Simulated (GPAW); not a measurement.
# MgSi (P4/mmm) in GPAW: a series of runs, part 2 of 2

GPAW 26.7.0.

### 4 Single point, PBE

The input, run.py:

```python
from ase.dft.bandgap import bandgap
from ase.io import write
from ase.spacegroup import crystal
from ase.units import GPa
from gpaw import GPAW, PW

# Si 1d
# Mg 1a
atoms = crystal(['Si', 'Mg'],
                basis=[[0.5, 0.5, 0.5],
                       [0.0, 0.0, 0.0]],
                spacegroup=123, setting=1,  # P4/mmm
                cellpar=[2.908394, 2.908394, 4.103427, 90.0, 90.0, 90.0],
                primitive_cell=True)

calc = GPAW(mode=PW(600),
            xc='PBE',
            kpts={'size': (7, 7, 5), 'gamma': True},
            occupations={'name': 'fermi-dirac', 'width': 0.05},
            nbands=15,
            maxiter=120,
            txt='gpaw.txt')
atoms.calc = calc
energy = atoms.get_potential_energy()
forces = atoms.get_forces()
stress = atoms.get_stress()
calc.write('gs.gpw')
write('result.traj', atoms)
print(f'Energy: {energy:.6f} eV')
print('Forces (eV/A):')
print(forces.round(4))
print('Stress (GPa):', (stress / GPa).round(3))
print('Fermi level:', round(calc.get_fermi_level(), 4), 'eV')
print(f'Gap: {bandgap(calc)[0]:.4f} eV, direct: {bandgap(calc, direct=True)[0]:.4f} eV')
```

Potentials or basis: GPAW PAW data sets (gpaw-data 1.2.1), pw.

On the command line:

```bash
OMP_NUM_THREADS=1 python run.py
```

gpaw.txt:

```text
__  _  _
 | _ |_)|_||  |
 |__||  | ||/\| - 26.7.0

Input parameters:
  mode=PW(ecut=600.0),
  kpts=MonkhorstPack(size=(7, 7, 5), gamma=True),
  maxiter=120,
  nbands=15,
  occupations=Occupations(name='fermi-dirac', width=0.05),
  xc=XC(name='PBE')

Diagonalizing LCAO Hamiltonian
Converting LCAO to pw mode
   .------.
  /|      |
 * |      |
 | | Si   |
 | |      |
 | .------.
 |/      /
 Mg-----*

Atoms  # Å, Bohr magnetons
|   | symbol |        x |        y |        z |    initial magnetic moments |
|---|--------|----------|----------|----------|-----------------------------|
| 0 |     Si | 1.454197 | 1.454197 | 2.051713 | ( 0.0000,  0.0000,  0.0000) |
| 1 |     Mg | 0.000000 | 0.000000 | 0.000000 | ( 0.0000,  0.0000,  0.0000) |

Unit cell  # Å
| periodic |        x |        y |        z |  lengths |    angles |
|----------|----------|----------|----------|----------|-----------|
|      yes | 2.908394 | 0.000000 | 0.000000 | 2.908394 | 90.000000 |
|      yes | 0.000000 | 2.908394 | 0.000000 | 2.908394 | 90.000000 |
|      yes | 0.000000 | 0.000000 | 4.103427 | 4.103427 | 90.000000 |

Number of symmetries: 16
Symmetry operations  # r_c * U_cc + t_c -> r_c
|    | kind |            matrix            |
|----|------|------------------------------|
|  0 |  E   |  1, 0, 0,  0, 1, 0,  0, 0, 1 |
|  1 |  σ   |  1, 0, 0,  0, 1, 0,  0, 0,-1 |
|  2 |  σ   |  1, 0, 0,  0,-1, 0,  0, 0, 1 |
|  3 |  C2  |  1, 0, 0,  0,-1, 0,  0, 0,-1 |
|  4 |  σ   |  0, 1, 0,  1, 0, 0,  0, 0, 1 |
|  5 |  C2  |  0, 1, 0,  1, 0, 0,  0, 0,-1 |
|  6 |  C4  |  0, 1, 0, -1, 0, 0,  0, 0, 1 |
|  7 |  S4  |  0, 1, 0, -1, 0, 0,  0, 0,-1 |
|  8 |  C4  |  0,-1, 0,  1, 0, 0,  0, 0, 1 |
|  9 |  S4  |  0,-1, 0,  1, 0, 0,  0, 0,-1 |
| 10 |  σ   |  0,-1, 0, -1, 0, 0,  0, 0, 1 |
| 11 |  C2  |  0,-1, 0, -1, 0, 0,  0, 0,-1 |
| 12 |  σ   | -1, 0, 0,  0, 1, 0,  0, 0, 1 |
| 13 |  C2  | -1, 0, 0,  0, 1, 0,  0, 0,-1 |
| 14 |  C2  | -1, 0, 0,  0,-1, 0,  0, 0, 1 |
| 15 |  i   | -1, 0, 0,  0,-1, 0,  0, 0,-1 |

BZ-sampling:
  Number of BZ points: 245
  Number of IBZ points: 30

  Monkhorst-Pack size: [7, 7, 5]
  Monkhorst-Pack shift: [0, 0, 0]

K-points  # in reciprocal-cell coordinates
|     |                                coordinates |     weight |
|-----|--------------------------------------------|------------|
|   0 | (  0.00000000,   0.00000000,   0.00000000) | 0.00408163 |
|   1 | (  0.00000000,   0.00000000,   0.20000000) | 0.00816327 |
|   2 | (  0.00000000,   0.00000000,   0.40000000) | 0.00816327 |
|   3 | (  0.14285714,   0.00000000,   0.00000000) | 0.01632653 |
|   4 | (  0.14285714,   0.00000000,   0.20000000) | 0.03265306 |
|   5 | (  0.14285714,   0.00000000,   0.40000000) | 0.03265306 |
|   6 | (  0.14285714,   0.14285714,   0.00000000) | 0.01632653 |
|   7 | (  0.14285714,   0.14285714,   0.20000000) | 0.03265306 |
|   8 | (  0.14285714,   0.14285714,   0.40000000) | 0.03265306 |
|   9 | (  0.28571429,   0.00000000,   0.00000000) | 0.01632653 |
| ... |                                            |            |
|  29 | (  0.42857143,   0.42857143,   0.40000000) | 0.03265306 |

Plane wave coefficients: 1176
Cutoff: 600.0 eV

Spin-components: 1 (collinear spins)
Bands:           15
Projectors:      10
Spin-degeneracy: 2
Datatype:        complex128

Parallelization:
  kpt:    1
  domain: 1
  band:   1

Density:
  Valence electrons: 14.0
  Components: 1
  Grid points: [18 18 24]
  Charge: 0.0  # |e|

Potential:
  Grid points: [18 18 24]

species:
  Si:
    name:    Silicon
    Z:       14.0
    valence: 4
    core:    10
    charge:  0.0  # [|e|]
    compensation charges:
      type: gauss
      rc: 0.33  # [Å]
      lmax: 2
    cutoffs:
      filter: 1.86  # [Å]
      core: 2.06  # [Å]
    projectors
    | kind |    occ | energy [eV] | rcut [Å] |
    |------|--------|-------------|----------|
    |   3s |  2.000 |     -10.812 |    1.058 |
    |   3p |  2.000 |      -4.081 |    1.058 |
    |    s |        |      16.399 |    1.058 |
    |    p |        |      23.130 |    1.058 |
    |    d |        |       0.000 |    1.058 |

    Using partial waves for Si as LCAO basis

  Mg:
    name:    Magnesium
    Z:       12.0
    valence: 10
    core:    2
    charge:  0.0  # [|e|]
    compensation charges:
      type: gauss
      rc: 0.33  # [Å]
      lmax: 2
    cutoffs:
      filter: 1.86  # [Å]
      core: 0.54  # [Å]
    projectors
    | kind |    occ | energy [eV] | rcut [Å] |
    |------|--------|-------------|----------|
    |   2s |  2.000 |     -79.840 |    1.090 |
    |   3s |  2.000 |      -4.705 |    1.090 |
    |   2p |  6.000 |     -46.613 |    1.085 |
    |   3p |  0.000 |      -1.330 |    1.085 |
    |    d |        |       0.000 |    1.037 |

    Using partial waves for Mg as LCAO basis

Reference energy: -13335.989139  # eV

eigensolver:
  PPCG
  Converge bands: occupied
  niter=2

density mixing:
  MSR1-Mixer
  Pratt-step length: 0.05
  Maximum mixing coefficient: 0.75
  Old densities: 10
  SVD Regularization: 0.005
  Good broyden scale: 1.0
  Trust region scale: 1.0
  Backstep threshold: 4.0
  History deletion threshold: 6.0
  Fourier metric: weight=20.0, sigma=0.015

occupation numbers:
  Fermi-Dirac:
    width: 0.0500  # eV

poisson solver:
  ecut: 4800.0  # eV

xc functional:
  name: PBE with 2 nearest neighbor stencil

convergence criteria:
- Maximum [total energy] change in last 3 cyles: 0.0005 eV / valence electron
- Maximum integral of absolute [dens]ity change: 0.0001 electrons / valence electron
- Maximum integral of absolute [eigenst]ate change: 4e-08 eV^2 / valence electron
maximum number of iterations: 120

SCF iterations
|iter     | |      energy | eigst |  dens |
|---------|-|-------------|-------|-------|
|iter:   1| |   -6.919565 | +0.17 |       |
|iter:   2| |   -6.910857 | -2.36 | -1.33 |
|iter:   3| |   -6.870241 | -2.03 | -1.36 |
|iter:   4| |   -6.870085 | -3.44 | -1.98 |
|iter:   5| |   -6.870128c| -4.97 | -2.82 |
|iter:   6| |   -6.870135c| -6.33 | -3.52 |
|iter:   7| |   -6.870133c| -7.00 | -4.01c|
|iter:   8| |   -6.870134c| -8.12c| -4.86c|

Converged in 8 steps
Energy contributions relative to reference atoms: (reference = -13335.989139)

Energy contributions:
  Kinetic:           2.664404
  Coulomb:          -0.262035
  Zero:             -0.036200
  External:          0.000000
  Xc:               -9.234661
  Entropy:          -0.003284
  Spinorbit:         0.000000
  ----------------------------
  Free energy:      -6.871776
  Extrapolated:     -6.870134

dipole moment: (-4.186894, -4.186894, -5.907252)  # |e|*Ang

Fermi level: 6.407
Eigenvalues  # (at kpt = [0.000, 0.000, 0.000])
| band index |      eig [eV] | occ [0-2] |
|------------|---------------|-----------|
|          0 |       -69.728 |     2.000 |
|          1 |       -36.494 |     2.000 |
|          2 |       -36.493 |     2.000 |
|          3 |       -36.493 |     2.000 |
|          4 |        -4.829 |     2.000 |
|          5 |         3.612 |     2.000 |
|          6 |         5.504 |     2.000 |
|          7 |        10.769 |     0.000 |
|          8 |        10.769 |     0.000 |
|          9 |        11.863 |     0.000 |
|         10 |        14.798 |     0.000 |
|         11 |        18.930 |     0.000 |
|         12 |        18.930 |     0.000 |
|         13 |        19.402 |     0.000 |
|         14 |        20.165 |     0.000 |

No gap
No difference between direct/indirect transitions

Forces  # eV/Ang
|        x |        y |       z |
|----------|----------|---------|
|  0.00000 |  0.00000 | 0.00000 |  # Si   0
| -0.00000 | -0.00000 | 0.00000 |  # Mg   1

Stress tensor  # eV/Ang^3
|        x |        y |         z |
|----------|----------|-----------|
| 0.010745 | 0.000000 |  0.000000 |
| 0.000000 | 0.010745 |  0.000000 |
| 0.000000 | 0.000000 | -0.008205 |

# Writing to gs.gpw (mode='')
```

What came out:

```yaml
Free_energy: -6.8718 eV
Pressure: -0.7 GPa
Band_gap_on_the_k_mesh: none (metal or under the smearing width)
```

Caveat: the cutoff is short for stress and forces, so pressures can be off by a GPa or more.
